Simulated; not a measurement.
# GaBH (doublet): PBE, r2SCAN, PBE0, B3LYP, r2SCAN0 over vertical spin and charge gaps and displaced geometries, cc-pVDZ

Aim: run GaBH (doublet) with these functionals over vertical spin and charge gaps and displaced geometries, and hold them against the top wave-function level at the same points.

Program: an electronic-structure code, Gaussian basis. Level of theory: cc-pVDZ, all electrons in the functionals. These are calculated values, not measurements.

Plan: PBE, r2SCAN, PBE0, B3LYP, r2SCAN0, at charge 0, doublet; charge 0, quartet; charge 1, singlet; charge 1, triplet; displaced geometry v1; displaced geometry v2 (not every functional at every point).

33 further runs of the same task are left out: 2 for a known fault of the program, 19 that didn't finish, 12 set aside as unsound or not needed.

### Step 1. What is computed

The geometry is a PBE0/def2-TZVP stationary point (not a proven minimum). No spin-orbit coupling is included. The filled d shell of Ga may be among the frozen orbitals whatever the setting's name suggests; the logs give the count.

3 atoms, charge 0, spin multiplicity 2.

Atoms are counted from 1 here; the program's logs count them from 0.

Bond lengths: B1–Ga2 2.185 Å, B1–H3 1.201 Å. Angles: Ga2–B1–H3 177.0°.

No dispersion term is added. B3LYP takes the VWN-RPA correlation.

The geometry shown and the zero of energy belong to the point charge 0, doublet. The yardstick, UCCSDT(Q), and other wave-function levels (R restricted, U unrestricted, valence and pair active spaces) come from earlier runs.

### Step 2. PBE, charge 0, doublet

in.yaml reads:

```yaml
crystal:
  periodic: [false, false, false]
  atoms:
    - {symbol: B, position_ang: [0.000000, -0.022646, 0.328403]}
    - {symbol: Ga, position_ang: [0.000000, -0.009056, -1.856331]}
    - {symbol: H, position_ang: [0.000000, 0.031702, 1.527927]}
basis:
  gaussian: {orbitals: cc-pVDZ}
magnetization: {spin_polarized: true, initial_magnetization: 1}
hamiltonian: {xc: {name: PBE}}
output: {orbitals: {seedname: orbitals}}
```

On the command line:

```
$ dft run in.yaml --threads 1 --pin off --events-out ev --progress --plain --max-ram 2393MiB
```

Standard output, shortened:

```text
Functional definition: PBE
  name "PBE"
  cite "Perdew, Burke & Ernzerhof, Phys. Rev. Lett. 77, 3865 (1996) doi:10.1103/PhysRevLett.77.3865"
  parent pbe
[...]
590 factors; their error is unknown
[...]
mean field -53056.91755845 eV, -1949.8057570025 hartree, gradient 6.7e-6 eV, S^2 0.848424; 10 other end points of the search recorded, 0 dependent functions left out
reference -53056.91758904 eV, -1949.8057581266 hartree; 19, 18 occupied and 27, 28 virtual orbitals, 590 factors
Total energy: -53056.91758904 eV, -1949.8057581266 hartree
```

Run time: 24 s. Hardware: 1 thread of Intel Xeon at 2.50GHz, shared host.

From the report: ⟨S²⟩ of the determinant 0.848 (pure doublet: 0.75).

### Step 3. PBE, charge 0, quartet

Changes to in.yaml since step 2:

```diff
@@ -8,3 +8,3 @@
   gaussian: {orbitals: cc-pVDZ}
-magnetization: {spin_polarized: true, initial_magnetization: 1}
+magnetization: {spin_polarized: true, initial_magnetization: 3}
 hamiltonian: {xc: {name: PBE}}
```

Same command.

Standard output, shortened:

```text
Functional definition: PBE
  name "PBE"
  cite "Perdew, Burke & Ernzerhof, Phys. Rev. Lett. 77, 3865 (1996) doi:10.1103/PhysRevLett.77.3865"
  parent pbe
[...]
590 factors; their error is unknown
[...]
mean field -53056.46651087 eV, -1949.7891813099 hartree, gradient 3.0e-5 eV, S^2 3.755739; 0 other end points of the search recorded, 0 dependent functions left out
reference -53056.46654246 eV, -1949.7891824707 hartree; 20, 17 occupied and 26, 29 virtual orbitals, 590 factors
Total energy: -53056.46654246 eV, -1949.7891824707 hartree
```

Wall time 2.5 s (1 thread of Intel Xeon at 2.50GHz, shared host).

From the report: ⟨S²⟩ of the determinant 3.756 (pure quartet: 3.75).

From charge 0, doublet: +10.4 kcal/mol.

### Step 4. PBE, charge 1, singlet

Changes to in.yaml since step 3:

```diff
@@ -8,3 +8,4 @@
   gaussian: {orbitals: cc-pVDZ}
-magnetization: {spin_polarized: true, initial_magnetization: 3}
+total_charge: 1
+magnetization: {spin_polarized: true, initial_magnetization: 0}
 hamiltonian: {xc: {name: PBE}}
```

Launched as before.

Standard output, shortened:

```text
Functional definition: PBE
  name "PBE"
  cite "Perdew, Burke & Ernzerhof, Phys. Rev. Lett. 77, 3865 (1996) doi:10.1103/PhysRevLett.77.3865"
  parent pbe
[...]
590 factors; their error is unknown
[...]
mean field -53049.37983631 eV, -1949.5287508234 hartree, gradient 4.7e-6 eV, S^2 0.403196; 12 other end points of the search recorded, 0 dependent functions left out
reference -53049.37986750 eV, -1949.5287519696 hartree; 18, 18 occupied and 28, 28 virtual orbitals, 590 factors
Total energy: -53049.37986750 eV, -1949.5287519696 hartree
```

It took 42 s on 1 thread of Intel Xeon at 2.50GHz, shared host.

From the report: ⟨S²⟩ of the determinant 0.403 (pure singlet: 0.00).

From charge 0, doublet: +173.8 kcal/mol.

### Step 5. PBE, charge 1, triplet

Changes to in.yaml since step 4:

```diff
@@ -9,3 +9,3 @@
 total_charge: 1
-magnetization: {spin_polarized: true, initial_magnetization: 0}
+magnetization: {spin_polarized: true, initial_magnetization: 2}
 hamiltonian: {xc: {name: PBE}}
```

Launched as before.

Standard output, shortened:

```text
Functional definition: PBE
  name "PBE"
  cite "Perdew, Burke & Ernzerhof, Phys. Rev. Lett. 77, 3865 (1996) doi:10.1103/PhysRevLett.77.3865"
  parent pbe
[...]
590 factors; their error is unknown
[...]
mean field -53048.86911252 eV, -1949.5099820702 hartree, gradient 2.4e-6 eV, S^2 2.005105; 4 other end points of the search recorded, 0 dependent functions left out
reference -53048.86914736 eV, -1949.5099833506 hartree; 19, 17 occupied and 27, 29 virtual orbitals, 590 factors
Total energy: -53048.86914736 eV, -1949.5099833506 hartree
```

Wall time 20 s (1 thread of Intel Xeon at 2.50GHz, shared host).

From the report: ⟨S²⟩ of the determinant 2.005 (pure triplet: 2.00).

From charge 0, doublet: +185.6 kcal/mol.

### Step 6. PBE, displaced geometry v1

in.yaml reads:

```yaml
crystal:
  periodic: [false, false, false]
  atoms:
    - {symbol: B, position_ang: [-0.015433, -0.031654, 0.350043]}
    - {symbol: Ga, position_ang: [-0.016266, -0.034207, -1.845844]}
    - {symbol: H, position_ang: [0.031698, 0.065861, 1.495801]}
basis:
  gaussian: {orbitals: cc-pVDZ}
magnetization: {spin_polarized: true, initial_magnetization: 1}
hamiltonian: {xc: {name: PBE}}
output: {orbitals: {seedname: orbitals}}
```

Launched as before.

Standard output, shortened:

```text
Functional definition: PBE
  name "PBE"
  cite "Perdew, Burke & Ernzerhof, Phys. Rev. Lett. 77, 3865 (1996) doi:10.1103/PhysRevLett.77.3865"
  parent pbe
[...]
590 factors; their error is unknown
[...]
mean field -53056.86013597 eV, -1949.8036467654 hartree, gradient 4.1e-6 eV, S^2 0.852662; 10 other end points of the search recorded, 0 dependent functions left out
reference -53056.86016659 eV, -1949.8036478908 hartree; 19, 18 occupied and 27, 28 virtual orbitals, 590 factors
Total energy: -53056.86016659 eV, -1949.8036478908 hartree
```

It took 20 s on 1 thread of Intel Xeon at 2.50GHz, shared host.

From the report: ⟨S²⟩ of the determinant 0.853 (pure doublet: 0.75).

From charge 0, doublet: +1.3 kcal/mol.

### Step 7. PBE, displaced geometry v2

in.yaml reads:

```yaml
crystal:
  periodic: [false, false, false]
  atoms:
    - {symbol: B, position_ang: [0.084376, -0.017421, 0.323401]}
    - {symbol: Ga, position_ang: [-0.080498, 0.004543, -1.849739]}
    - {symbol: H, position_ang: [-0.003878, 0.012877, 1.526338]}
basis:
  gaussian: {orbitals: cc-pVDZ}
magnetization: {spin_polarized: true, initial_magnetization: 1}
hamiltonian: {xc: {name: PBE}}
output: {orbitals: {seedname: orbitals}}
```

Launched as before.

Standard output, shortened:

```text
Functional definition: PBE
  name "PBE"
  cite "Perdew, Burke & Ernzerhof, Phys. Rev. Lett. 77, 3865 (1996) doi:10.1103/PhysRevLett.77.3865"
  parent pbe
[...]
590 factors; their error is unknown
[...]
mean field -53056.92252963 eV, -1949.8059396903 hartree, gradient 3.6e-6 eV, S^2 0.865124; 8 other end points of the search recorded, 0 dependent functions left out
reference -53056.92255994 eV, -1949.8059408041 hartree; 19, 18 occupied and 27, 28 virtual orbitals, 590 factors
Total energy: -53056.92255994 eV, -1949.8059408041 hartree
```

Wall time 24 s (1 thread of Intel Xeon at 2.50GHz, shared host).

From the report: ⟨S²⟩ of the determinant 0.865 (pure doublet: 0.75).

From charge 0, doublet: -0.1 kcal/mol.

### Step 8. r2SCAN, charge 0, doublet

in.yaml reads:

```yaml
crystal:
  periodic: [false, false, false]
  atoms:
    - {symbol: B, position_ang: [0.000000, -0.022646, 0.328403]}
    - {symbol: Ga, position_ang: [0.000000, -0.009056, -1.856331]}
    - {symbol: H, position_ang: [0.000000, 0.031702, 1.527927]}
basis:
  gaussian: {orbitals: cc-pVDZ}
magnetization: {spin_polarized: true, initial_magnetization: 1}
hamiltonian: {xc: {name: r2SCAN}}
```

The command is unchanged.

Standard output, shortened:

```text
Functional definition: r2SCAN
  name "r2SCAN"
  cite "Furness, Kaplan, Ning, Perdew & Sun, J. Phys. Chem. Lett. 11, 8208 (2020) doi:10.1021/acs.jpclett.0c02405"
  cite "Furness, Kaplan, Ning, Perdew & Sun, J. Phys. Chem. Lett. 11, 9248 (2020) doi:10.1021/acs.jpclett.0c03077"
  parent r2scan
[...]
590 factors; their error is unknown
[...]
mean field -53065.13689575 eV, -1950.1078120772 hartree, gradient 5.8e-6 eV, S^2 1.097848; 10 other end points of the search recorded, 0 dependent functions left out
reference -53065.13690732 eV, -1950.1078125022 hartree; 19, 18 occupied and 27, 28 virtual orbitals, 590 factors
Total energy: -53065.13690732 eV, -1950.1078125022 hartree
```

It took 2.2 min on 1 thread of Intel Xeon at 2.50GHz, shared host.

From the report: ⟨S²⟩ of the determinant 1.098 (pure doublet: 0.75).

### Step 9. r2SCAN, charge 0, quartet

Changes to in.yaml since step 8:

```diff
@@ -8,3 +8,4 @@
   gaussian: {orbitals: cc-pVDZ}
-magnetization: {spin_polarized: true, initial_magnetization: 1}
+magnetization: {spin_polarized: true, initial_magnetization: 3}
 hamiltonian: {xc: {name: r2SCAN}}
+output: {forces: true}
```

The command is unchanged.

Standard output:

```text
Functional definition: r2SCAN
  name "r2SCAN"
  cite "Furness, Kaplan, Ning, Perdew & Sun, J. Phys. Chem. Lett. 11, 8208 (2020) doi:10.1021/acs.jpclett.0c02405"
  cite "Furness, Kaplan, Ning, Perdew & Sun, J. Phys. Chem. Lett. 11, 9248 (2020) doi:10.1021/acs.jpclett.0c03077"
  parent r2scan
  parameter k0 = 0.174
  parameter k1 = 0.065
  parameter a1 = 4.9479
  exchange = r2scan_x(k0 = k0, k1 = k1, a1 = a1)
  correlation = r2scan_c
590 factors; their error is unknown
mean field evaluation 1: about -53060.7505 eV, gradient 2.0e1 eV
mean field evaluation 2: about -53040.6818 eV, gradient 4.2e1 eV
mean field evaluation 4: about -53064.7746 eV, gradient 1.3e0 eV
mean field evaluation 8: about -53064.7790 eV, gradient 7.9e-2 eV
mean field evaluation 16: about -53064.7791 eV, gradient 2.6e-5 eV
mean field -53064.77912203 eV, -1950.0946641355 hartree, gradient 2.6e-5 eV, S^2 3.765413; 0 other end points of the search recorded, 0 dependent functions left out
the calculation of the forces begins
reference -53064.77913388 eV, -1950.0946645708 hartree; 20, 17 occupied and 26, 29 virtual orbitals, 590 factors
Total energy: -53064.77913388 eV, -1950.0946645708 hartree
Atom 0 at     0.000000    -0.022646     0.328403 Å, force     0.000000     0.039047    -2.166048 eV/Å
Atom 1 at     0.000000    -0.009056    -1.856331 Å, force    -0.000000    -0.021608     2.243282 eV/Å
Atom 2 at     0.000000     0.031702     1.527927 Å, force    -0.000000    -0.017439    -0.077234 eV/Å
Dipole moment:    -0.000000     0.007279    -0.388040 e Å
```

It took 6 s on 1 thread of Intel Xeon at 2.50GHz, shared host.

From the report: ⟨S²⟩ of the determinant 3.765 (pure quartet: 3.75).

From charge 0, doublet: +8.3 kcal/mol.

### Step 10. r2SCAN, charge 1, singlet

Changes to in.yaml since step 9:

```diff
@@ -8,4 +8,4 @@
   gaussian: {orbitals: cc-pVDZ}
-magnetization: {spin_polarized: true, initial_magnetization: 3}
+total_charge: 1
+magnetization: {spin_polarized: true, initial_magnetization: 0}
 hamiltonian: {xc: {name: r2SCAN}}
-output: {forces: true}
```

Same command.

Standard output, shortened:

```text
Functional definition: r2SCAN
  name "r2SCAN"
  cite "Furness, Kaplan, Ning, Perdew & Sun, J. Phys. Chem. Lett. 11, 8208 (2020) doi:10.1021/acs.jpclett.0c02405"
  cite "Furness, Kaplan, Ning, Perdew & Sun, J. Phys. Chem. Lett. 11, 9248 (2020) doi:10.1021/acs.jpclett.0c03077"
  parent r2scan
[...]
590 factors; their error is unknown
[...]
mean field -53057.50867149 eV, -1949.8274800063 hartree, gradient 4.2e-6 eV, S^2 0.542583; 11 other end points of the search recorded, 0 dependent functions left out
reference -53057.50868359 eV, -1949.8274804507 hartree; 18, 18 occupied and 28, 28 virtual orbitals, 590 factors
Total energy: -53057.50868359 eV, -1949.8274804507 hartree
```

It took 84 s on 1 thread of Intel Xeon at 2.50GHz, shared host.

From the report: ⟨S²⟩ of the determinant 0.543 (pure singlet: 0.00). The determinant is far from a pure spin state, so its energy mixes those of several spin states (harmless only where they are near-degenerate, as at dissociation).

From charge 0, doublet: +175.9 kcal/mol.

### Step 11. r2SCAN, charge 1, triplet

Changes to in.yaml since step 10:

```diff
@@ -9,3 +9,4 @@
 total_charge: 1
-magnetization: {spin_polarized: true, initial_magnetization: 0}
+magnetization: {spin_polarized: true, initial_magnetization: 2}
 hamiltonian: {xc: {name: r2SCAN}}
+output: {forces: true}
```

Same command.

Standard output:

```text
Functional definition: r2SCAN
  name "r2SCAN"
  cite "Furness, Kaplan, Ning, Perdew & Sun, J. Phys. Chem. Lett. 11, 8208 (2020) doi:10.1021/acs.jpclett.0c02405"
  cite "Furness, Kaplan, Ning, Perdew & Sun, J. Phys. Chem. Lett. 11, 9248 (2020) doi:10.1021/acs.jpclett.0c03077"
  parent r2scan
  parameter k0 = 0.174
  parameter k1 = 0.065
  parameter a1 = 4.9479
  exchange = r2scan_x(k0 = k0, k1 = k1, a1 = a1)
  correlation = r2scan_c
590 factors; their error is unknown
mean field evaluation 1: about -53042.8815 eV, gradient 3.2e1 eV
mean field evaluation 2: about -52975.9889 eV, gradient 6.0e1 eV
mean field evaluation 4: about -53057.0015 eV, gradient 3.6e0 eV
mean field evaluation 8: about -53057.1586 eV, gradient 1.2e-1 eV
mean field evaluation 16: about -53057.1393 eV, gradient 3.4e-4 eV
mean field evaluation 32: about -53057.1393 eV, gradient 9.4e-3 eV
mean field evaluation 64: about -53057.1399 eV, gradient 2.5e-5 eV
mean field -53057.13985589 eV, -1949.8139262829 hartree, gradient 9.0e-7 eV, S^2 2.015269; 4 other end points of the search recorded, 0 dependent functions left out
the calculation of the forces begins
reference -53057.13986872 eV, -1949.8139267544 hartree; 19, 17 occupied and 27, 29 virtual orbitals, 590 factors
Total energy: -53057.13986872 eV, -1949.8139267544 hartree
Atom 0 at     0.000000    -0.022646     0.328403 Å, force     0.000000     0.019509    -0.560959 eV/Å
Atom 1 at     0.000000    -0.009056    -1.856331 Å, force    -0.000000    -0.007782     0.676016 eV/Å
Atom 2 at     0.000000     0.031702     1.527927 Å, force    -0.000000    -0.011727    -0.115057 eV/Å
Dipole moment:    -0.000000     0.004725     0.262543 e Å
```

It took 57 s on 1 thread of Intel Xeon at 2.50GHz, shared host.

From the report: ⟨S²⟩ of the determinant 2.015 (pure triplet: 2.00).

From charge 0, doublet: +184.4 kcal/mol.

(Part 1 of 3 ends here.)
